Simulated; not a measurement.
# TePt: pressure against volume, part 4 of 4

How stiff is TePt, and at what volume does the pressure vanish? The cell is scaled evenly, atoms carried along, and solved with LAPW, PAW and all-electron datasets made for the crystal.

DFT LDA; a database cell (COD). «Crystal datasets» are all-electron PAW datasets made for this crystal. The steps go on from the part before.

### Step 12. Volume × 1.04, PAW

input.yaml

```yaml
crystal:
  lattice:
    - [4.1650981183, 0.0, 0.0]
    - [-2.0825490591, 3.6070807796, 0.0]
    - [0.0, 0.0, 5.5176661132]
  atoms:
    - { symbol: Te, position: [0.3333333333, 0.6666666667, 0.25] }
    - { symbol: Te, position: [0.6666666667, 0.3333333333, 0.75] }
    - { symbol: Pt, position: [0.0, 0.0, 0.0] }
    - { symbol: Pt, position: [0.0, 0.0, 0.5] }
kpoints:
  mp_grid: { grid: [9, 9, 6] }
scf:
  occupations: { method: fermi_dirac, width: 0.05 }
hamiltonian:
  xc: lda
  pseudopotentials: { kind: paw }
output:
  forces: true
  stress: true
  eigenvalues: true
  efg: { contact_densities: true }
```

Launch:

```bash
$ dft run input.yaml --threads 1 --pin off --max-ram 4096MiB --backend cpu --events-out ev --progress --plain --runs-dir out
```

The log of the run:

```text
Te, Pt: output.efg is read without spin–orbit coupling, which moves field gradients at and beside such atoms by some per cent and up to a factor of two; PAW files take it under magnetization.noncollinear and magnetization.spin_orbit
Engine: dft
Pseudopotentials: kind: paw
Pseudopotential: Te, paw, valence charge 16, recommended cutoff 420 eV (normal)
Pseudopotential: Pt, paw, valence charge 18, recommended cutoff 420 eV (normal)
Functional definition: SPW92
  exchange = slater_x
  correlation = pw_c
Crystal: 4 atoms, lattice volume = 82.897 Å³
Basis set: ecut = 420 eV, 1585 PW (Γ)
Bands: 41, of which v1, the nominal top of the filled ones, is band 34 counted from 1 (33 counted from 0)
Symmetry: 24 space group operations
Space group: P63/mmc (ITA 194), of the structure as read, at distance tolerance 4.4e-5 Å
k-points: 48 of 486
Non-local potential: Te, projectors of the file, l = 0: 2, l = 1: 2, l = 2: 2, l = 3: 2
Non-local potential: Pt, projectors of the file, l = 0: 3, l = 1: 2, l = 2: 2, l = 3: 1
PAW form: soft (Blöchl's): semilocal exchange-correlation on the pseudo side does not see the compensation charge
PAW frozen core: Te, regenerated for the run's functional, and the local potential with it (the file was generated under x = pbe(κ = 0.804, μ = 0.2195149727645171), c = pbe(β = 0.06672455060314922))
PAW frozen core: Pt, regenerated for the run's functional, and the local potential with it (the file was generated under x = pbe(κ = 0.804, μ = 0.2195149727645171), c = pbe(β = 0.06672455060314922))
PAW one-centre angular grid: Te, 590 points (default); XC on 64 Gauss nodes
PAW one-centre angular grid: Pt, 590 points (default); XC on 64 Gauss nodes
Initial density: superposition of atomic densities (neutral atoms: chi_scale 0, normalization atom), corrected by the library's trained network
Initial wavefunctions: pseudopotential atomic-orbital guess
Functional: x = slater, c = lda
SCF iter   1: F=—  HF=-38145.201266 eV  |F-HF|=—  |Δ(HF+E_count)|=         —  Δρ=7.22e-3  dr2=2.14e-2  ethr=1.77e-3  ⟨swp⟩=6.5  Hψ=7784  notcnv=0  defer=2
preconditioner: auto → LDOS  [metal: Δε(μ)=0.026 eV  Ē_g=8.925 eV  σ=0.050 eV  W_gap=0.13  n_scr=22 (ndim 8)  ℏωp=23.1 eV  f_vac=0.018  D(μ)=2.43/eV (n_scr^D=22)  β→1.0]
SCF iter   2: F=—  HF=-38145.196401 eV  |F-HF|=—  |Δ(HF+E_count)|=   4.87e-3  Δρ=2.24e-3  dr2=3.63e-3  ethr=3.15e-5  ⟨swp⟩=2.1  Hψ=3875  notcnv=0  defer=65
SCF iter   3: F=—  HF=-38145.194293 eV  |F-HF|=—  |Δ(HF+E_count)|=   2.11e-3  Δρ=6.27e-4  dr2=2.62e-4  ethr=5.34e-6  ⟨swp⟩=2.0  Hψ=3440  notcnv=0  defer=65
SCF iter   4: F=—  HF=-38145.194199 eV  |F-HF|=—  |Δ(HF+E_count)|=   9.41e-5  Δρ=8.88e-5  dr2=4.10e-6  ethr=3.86e-7  ⟨swp⟩=3.0  Hψ=3636  notcnv=0  defer=65
SCF iter   5: F=—  HF=-38145.194197 eV  |F-HF|=—  |Δ(HF+E_count)|=   2.11e-6  Δρ=2.14e-5  dr2=5.02e-7  ethr=6.03e-9  ⟨swp⟩=2.0  Hψ=2962  notcnv=0  defer=65
SCF iter   6: F=-38145.194197 eV  HF=-38145.194197 eV  |F-HF|=2.41e-9  |Δ(HF+E_count)|=   1.01e-7  Δρ=2.14e-6  dr2=3.70e-9  ethr=1.47e-10  ⟨swp⟩=9.4  Hψ=8336  notcnv=0
SCF 1 converged in 6 iterations: F = -38145.194197 eV  dr2 = 3.70e-9
SCF converged after 6 iterations
Free energy (F): -38145.194197 eV
Harris-Foulkes:  -38145.194197 eV  (|F-HF|=2.41e-9)
Internal energy: -38145.175145 eV  (E = F + TS)
E sigma→0 (E₀):  -38145.184671 eV
Entropy (-TS):   -0.019052 eV (-4.763 meV/atom)
Fermi energy:    16.524066 eV
--- Per-component energies (eV) ---
  E_band       = -817.247914
  E_kinetic    = 1650.333124
  E_local      = -5809.977262  (includes V_loc(G=0)·N_el)
  E_nonlocal   = -193.769118
  E_hartree    = 2856.998691
  E_xc         = -772.191848
  E_vxc        = -820.067554  (∫ρ·V_xc dr)
  E_paw        = -27377.422080  (= ΣΔE_a)
  E_vpaw       = -1357.767066  (= ΣTr[D̂ρ^β])
  E_aug_tail   = -0.000062  (compensation charges beyond the density's cutoff)
  E_ewald      = -8501.431650
  E_core_change = 2.285061  (= ΣΔE_core)
  E_smearing   = -0.019052  (= −TS)
  E_closure    = -0.000000  (closes the sum)
  Σ components = -38145.194197   (vs F -38145.194197, Δ=0.00e0)
--- Forces (eV/Å), atoms counted from 1 ---
  atom   1  Te     0.00000000     0.00000000     0.00000000
  atom   2  Te    -0.00000000    -0.00000000     0.00000000
  atom   3  Pt     0.00000000     0.00000000     0.00000000
  atom   4  Pt     0.00000000     0.00000000    -0.00000000
  max |Σ_I F_I| component: 2.31e-18 eV/Å
--- Stress (GPa, compression-positive) ---
        2.276859      -0.000000      -0.000000
       -0.000000       2.276859      -0.000000
       -0.000000      -0.000000       1.200715
  P = ⅓ Tr σ = 1.9181 GPa (19.181 kbar)
--- PAW observables at the nuclei: V_zz in 10²¹ V/m², potentials from the cell's mean, atoms counted from 1 ---
  atom   1  Te V_zz =    -7.922505   η = 0.0000   by run symmetry: allowed
            electrostatic potential = -8656.022704 V   contact ρ = 1462997.200112 e/Å³
  atom   2  Te V_zz =    -7.922505   η = 0.0000   by run symmetry: allowed
            electrostatic potential = -8656.022704 V   contact ρ = 1462997.200112 e/Å³
  atom   3  Pt V_zz =    -6.383282   η = 0.0000   by run symmetry: allowed
            electrostatic potential = -16120.952744 V   contact ρ = 12038538.835045 e/Å³
  atom   4  Pt V_zz =    -6.383282   η = 0.0000   by run symmetry: allowed
            electrostatic potential = -16120.952744 V   contact ρ = 12038538.835045 e/Å³
--- Band table (eV; the first three rows and the last of 48) ---
  k-point 0: bands = ["-82.1293", "-82.1171", "-36.4596", "-36.2894", "-36.2894", "-36.2631", "-36.2631", "-36.1882", "-21.2201", "-21.2201", "-21.2173", "-21.2173", "-21.1945", "-21.1945", "-21.1799", "-21.1799", "-21.1766", "-21.1755", "2.1525", "5.0232", "9.0243", "10.1708", "10.1708", "10.7868", "12.1891", "12.1891", "12.9942", "12.9942", "14.5253", "14.5253", "14.8687", "14.8687", "16.7573", "17.1599", "18.2001", "18.3254", "18.8881", "18.8881", "21.1545", "21.1545", "24.1376"]
  k-point 1: bands = ["-82.1285", "-82.1180", "-36.4417", "-36.2877", "-36.2877", "-36.2649", "-36.2649", "-36.2066", "-21.2200", "-21.2200", "-21.2176", "-21.2176", "-21.1935", "-21.1935", "-21.1808", "-21.1808", "-21.1765", "-21.1755", "2.2773", "4.6697", "9.5142", "10.2877", "10.2877", "10.9960", "12.2899", "12.2899", "12.6162", "12.6162", "14.0564", "14.0564", "15.6168", "15.6168", "15.8118", "16.2390", "18.7487", "18.7487", "18.9267", "19.1467", "21.3064", "21.3064", "23.3049"]
  k-point 2: bands = ["-82.1263", "-82.1202", "-36.3925", "-36.2829", "-36.2829", "-36.2697", "-36.2697", "-36.2568", "-21.2196", "-21.2196", "-21.2182", "-21.2182", "-21.1907", "-21.1907", "-21.1834", "-21.1834", "-21.1763", "-21.1757", "2.6426", "3.9448", "10.6047", "10.6316", "10.6316", "11.5204", "11.8834", "11.8834", "12.5799", "12.5799", "13.5379", "13.5379", "14.4626", "14.8727", "16.6326", "16.6326", "18.3142", "18.3142", "19.9518", "20.1830", "21.6998", "21.6998", "22.3216"]
  k-point 47: bands = ["-82.1232", "-82.1232", "-36.3248", "-36.3248", "-36.2779", "-36.2779", "-36.2775", "-36.2775", "-21.2178", "-21.2178", "-21.2173", "-21.2173", "-21.1886", "-21.1886", "-21.1879", "-21.1879", "-21.1732", "-21.1732", "4.1931", "4.1931", "10.0657", "10.0657", "10.1124", "10.1124", "11.6019", "11.6019", "12.9835", "12.9835", "13.2201", "13.2201", "14.1649", "14.1649", "14.5293", "14.5293", "19.1057", "19.1057", "20.7253", "20.7253", "21.6754", "21.6754", "24.6272"]
```

Wall time 5 s (1 thread of Intel Xeon 6975P-C (Granite Rapids), shared host); peak memory 0.51 GiB.

Read from it: pressure 1.92 GPa; no gap; Vzz Te1 -7.92 (η = 0.00), Pt3 -6.38 (η = 0.00) (10²¹ V/m²).

### Step 13. Volume × 1.04, crystal datasets

Changes to input.yaml since step 12:

```diff
@@ -16,3 +16,3 @@
   xc: lda
-  pseudopotentials: { kind: paw }
+  pseudopotentials: { kind: all_electron, datasets: crystal }
 output:
```

Launch:

```bash
$ dft run input.yaml --threads 1 --pin off --max-ram 4096MiB --backend cpu --events-out ev --progress --plain --runs-dir out
```

The log of the run:

```text
hamiltonian.pseudopotentials.datasets: crystal makes datasets for this crystal and solves the spheres of its atoms anew in each pass: cutoff 260.0 eV, the density's 1040.0 eV; for an error of 0.50 meV an atom under PBE, 2.0 meV for the cell; an energy difference from a run of another recipe may be off by several times the error for the cell, under r2SCAN by more, where some 0.1 meV an atom stays at smaller errors; Te in spheres of 1.376 Å, 6 of its electrons in bands, 10 on its site; Pt in spheres of 1.376 Å, 10 of its electrons in bands, 8 on its site; only band paths and densities of states list, in semicore columns, the levels of the semicore shells that are solved separately: 4d of Te, 5s of Pt, 5p of Pt
band count auto-derived: 21 (N_el = 32.0; filled up to band 16; 20 by the electrons, moments and atoms)
Te, Pt: output.efg is read without spin–orbit coupling, which moves field gradients at and beside such atoms by some per cent and up to a factor of two; PAW files take it under magnetization.noncollinear and magnetization.spin_orbit
[... 7 set-up lines as earlier in the session ...]
Crystal: 4 atoms, lattice volume = 82.897 Å³
Basis set: ecut = 260 eV, 783 PW (Γ)
Bands: 21, of which v1, the nominal top of the filled ones, is band 16 counted from 1 (15 counted from 0)
[... 2 set-up lines as earlier in the session ...]
k-points: 48 of 486
[... 4 set-up lines as earlier in the session ...]
PAW one-centre angular grid: Pt, 590 points (default); XC on its mesh's 1817 points in the sphere
[... 3 set-up lines as earlier in the session ...]
iter 1 solved again at ethr=1.05e-2 eV; its pass at ethr=1.00e-1 eV (dr2=3.36e0 eV) is discarded
SCF iter   1: F=—  HF=-1370823.969664 eV  |F-HF|=—  |Δ(HF+E_count)|=         —  Δρ=5.63e-2  dr2=2.41e0  ethr=1.05e-2  ⟨swp⟩=3.3  Hψ=6211  notcnv=0
preconditioner: auto → Kerker (q_TF=auto, 2.328 Å⁻¹)  [metal: Δε(μ)=0.036 eV  Ē_g=7.767 eV  σ=0.050 eV  W_gap=0.17  n_scr=22 (ndim 8)  ℏωp=23.1 eV  f_vac=0.000  D(μ)=2.63/eV (n_scr^D=22)]
SCF iter   2: F=—  HF=-1370823.531300 eV  |F-HF|=—  |Δ(HF+E_count)|=   4.38e-1  Δρ=2.66e-2  dr2=5.06e-1  ethr=7.53e-3  ⟨swp⟩=2.0  Hψ=2018  notcnv=0  defer=1
SCF iter   3: F=—  HF=-1370823.328110 eV  |F-HF|=—  |Δ(HF+E_count)|=   2.03e-1  Δρ=6.87e-3  dr2=6.74e-2  ethr=1.58e-3  ⟨swp⟩=3.1  Hψ=2435  notcnv=0  defer=1
iter 4 solved again at ethr=8.51e-6 eV; its pass at ethr=2.11e-4 eV (dr2=2.72e-3 eV) is discarded
SCF iter   4: F=—  HF=-1370823.338017 eV  |F-HF|=—  |Δ(HF+E_count)|=   9.91e-3  Δρ=1.49e-3  dr2=2.63e-3  ethr=8.51e-6  ⟨swp⟩=2.5  Hψ=5123  notcnv=0  defer=1
SCF iter   5: F=—  HF=-1370823.337322 eV  |F-HF|=—  |Δ(HF+E_count)|=   6.95e-4  Δρ=8.27e-4  dr2=7.23e-4  ethr=8.22e-6  ⟨swp⟩=2.0  Hψ=1794  notcnv=0  defer=1
SCF iter   6: F=—  HF=-1370823.337170 eV  |F-HF|=—  |Δ(HF+E_count)|=   1.52e-4  Δρ=1.73e-4  dr2=4.48e-5  ethr=2.26e-6  ⟨swp⟩=3.0  Hψ=1940  notcnv=0  defer=1
SCF iter   7: F=—  HF=-1370823.337169 eV  |F-HF|=—  |Δ(HF+E_count)|=   8.72e-7  Δρ=8.99e-5  dr2=9.44e-6  ethr=1.40e-7  ⟨swp⟩=3.1  Hψ=2279  notcnv=0  defer=1
SCF iter   8: F=—  HF=-1370823.337170 eV  |F-HF|=—  |Δ(HF+E_count)|=   2.13e-7  Δρ=4.08e-5  dr2=1.98e-6  ethr=2.95e-8  ⟨swp⟩=3.0  Hψ=1974  notcnv=0  defer=1
SCF iter   9: F=—  HF=-1370823.337170 eV  |F-HF|=—  |Δ(HF+E_count)|=   7.87e-8  Δρ=2.26e-5  dr2=6.51e-7  ethr=6.17e-9  ⟨swp⟩=2.0  Hψ=1794  notcnv=0  defer=1
SCF iter  10: F=-1370823.337169 eV  HF=-1370823.337169 eV  |F-HF|=8.85e-9  |Δ(HF+E_count)|=   1.29e-7  Δρ=3.14e-6  dr2=1.64e-8  ethr=2.04e-9  ⟨swp⟩=2.5  Hψ=1824  notcnv=0  defer=1
SCF 1 converged in 10 iterations: F = -1370823.337168 eV  dr2 = 1.64e-8
  Residual-converged pass: ⟨swp⟩=4.0  Hψ=2684  notcnv=0  max |occ|·‖R‖ = 6.6e-6 eV (tolerance 6.7e-6 eV)  dr2=1.39e-8  dr2_onsite=4.95e-9  max |Δocc| = 1.5e-9
SCF converged after 10 iterations
Free energy (F): -1370823.337168 eV
Harris-Foulkes:  -1370823.337168 eV  (|F-HF|=8.85e-9)
Internal energy: -1370823.318114 eV  (E = F + TS)
E sigma→0 (E₀):  -1370823.327641 eV
Entropy (-TS):   -0.019055 eV (-4.764 meV/atom)
Past the cutoff: the bands carry plane waves up to 1.75 times it, of which those up to 1.5 times it add -0.000295 eV an atom, each by itself; the spheres take 0.000315 eV an atom off the energy for waves past 1.75 times it
By the cutoff:   a pressure is off by up to 0.007 GPa (1.2 times the spheres' own share and the shells' term, over an atom's volume, and 0.004 GPa: a bound that held against runs at twice the plane waves)
Past the cutoffs: a stress includes 0.0011 GPa for waves and charges beyond them, in addition to the slope of what the spheres take
In the spheres:  the bands' charges fall short by 1.1e-6 e at most (sound up to 1e-3), those of shells solved beside the bands by 3.4e-7 e (sound up to 5e-4)
Fermi energy:    20.169705 eV
--- Per-component energies (eV) ---
  The terms above E_closure are by the made datasets' own strengths, without shells solved beside the bands.
--- Forces (eV/Å), atoms counted from 1 ---
  atom   1  Te    -0.00000000     0.00000000     0.00000000
  atom   2  Te     0.00000000    -0.00000000     0.00000000
  atom   3  Pt     0.00000000    -0.00000000    -0.00000000
  atom   4  Pt     0.00000000     0.00000000     0.00000000
  max |Σ_I F_I| component: 4.63e-17 eV/Å
--- Stress (GPa, compression-positive) ---
        2.304354       0.000000      -0.000000
       -0.000000       2.304354      -0.000000
       -0.000000      -0.000000       1.217190
  P = ⅓ Tr σ = 1.9420 GPa (19.420 kbar)
  It holds what live shells' own plane waves past their cutoff add
--- PAW observables at the nuclei: V_zz in 10²¹ V/m², potentials from the cell's mean, atoms counted from 1 ---
  atom   1  Te V_zz =    -7.728165   η = 0.0000   by run symmetry: allowed
            electrostatic potential = -8651.832287 V   contact ρ = 1462802.063084 e/Å³
  atom   2  Te V_zz =    -7.728165   η = 0.0000   by run symmetry: allowed
            electrostatic potential = -8651.832287 V   contact ρ = 1462802.063084 e/Å³
  atom   3  Pt V_zz =    -6.409592   η = 0.0000   by run symmetry: allowed
            electrostatic potential = -16114.440177 V   contact ρ = 12031178.746435 e/Å³
  atom   4  Pt V_zz =    -6.409592   η = 0.0000   by run symmetry: allowed
            electrostatic potential = -16114.440177 V   contact ρ = 12031178.746435 e/Å³
--- Band table (eV; the first three rows and the last of 48) ---
  k-point 0: bands = ["5.7978", "8.6694", "12.6680", "13.8155", "13.8155", "14.4308", "15.8327", "15.8327", "16.6388", "16.6388", "18.1702", "18.1702", "18.5129", "18.5129", "20.4013", "20.8063", "21.8428", "21.9705", "22.5361"]
  k-point 1: bands = ["5.9226", "8.3157", "13.1580", "13.9324", "13.9324", "14.6400", "15.9335", "15.9335", "16.2608", "16.2608", "17.7006", "17.7006", "19.2618", "19.2618", "19.4558", "19.8840", "22.3965", "22.3965", "22.5704"]
  k-point 2: bands = ["6.2880", "7.5905", "14.2487", "14.2762", "14.2762", "15.1645", "15.5279", "15.5279", "16.2235", "16.2235", "17.1818", "17.1818", "18.1064", "18.5168", "20.2783", "20.2783", "21.9615", "21.9615", "23.5960"]
  k-point 47: bands = ["7.8389", "7.8389", "13.7099", "13.7099", "13.7561", "13.7561", "15.2463", "15.2463", "16.6280", "16.6280", "16.8637", "16.8637", "17.8105", "17.8105", "18.1735", "18.1735", "22.7536", "22.7536", "24.3707"]
```

Run time: 13 s. Hardware: 1 thread of Intel Xeon 6975P-C (Granite Rapids), shared host; peak memory 0.78 GiB.

Read from it: pressure 1.94 GPa; no gap; Vzz Te1 -7.73 (η = 0.00), Pt3 -6.41 (η = 0.00) (10²¹ V/m²).

### Step 14. The equation of state

The rows at scale 1 come from earlier runs of the unscaled cell with the same settings.

| method | volume (Å³/atom) | F above the lowest (meV/atom) | pressure (GPa) | Vzz Te1 (10²¹ V/m²) | Vzz Pt3 (10²¹ V/m²) |
| --- | --- | --- | --- | --- | --- |
| LAPW | 18.731 | 137.1 | 22.02 | – | – |
| LAPW | 19.529 | 51.9 | 12.59 | – | – |
| LAPW | 19.927 | 25.6 | 8.63 | – | – |
| LAPW | 20.126 | 16.1 | 6.81 | – | – |
| LAPW | 20.724 | 0.0 | 1.94 | – | – |
| PAW | 18.731 | 136.8 | 21.99 | -7.42 | -6.01 |
| PAW | 19.529 | 51.8 | 12.56 | -7.72 | -6.18 |
| PAW | 19.927 | 25.5 | 8.60 | -7.80 | -6.27 |
| PAW | 20.126 | 16.0 | 6.78 | -7.82 | -6.31 |
| PAW | 20.724 | 0.0 | 1.92 | -7.92 | -6.38 |
| crystal datasets | 18.731 | – | 22.02 | -7.20 | -5.97 |
| crystal datasets | 19.529 | – | 12.59 | -7.51 | -6.17 |
| crystal datasets | 19.927 | – | 8.63 | -7.60 | -6.27 |
| crystal datasets | 20.126 | – | 6.81 | -7.63 | -6.32 |
| crystal datasets | 20.724 | – | 1.94 | -7.73 | -6.41 |

### Step 15. Outcome

What follows sums up all 4 parts.

| quantity | value |
| --- | --- |
| pressure at 18.73 Å³/atom (LAPW) | 22.02 GPa |
| pressure at 20.72 Å³/atom (LAPW) | 1.94 GPa |

**Reading.** Over this range the mean stiffness −dP/dlnV is 199 GPa by LAPW; the pressure keeps one sign, so equilibrium lies outside the range. No thermal or zero-point expansion is included. Spin-orbit coupling is left out, though the cell holds Pt; in elements this heavy it can shift bands and gaps by tenths of an eV.
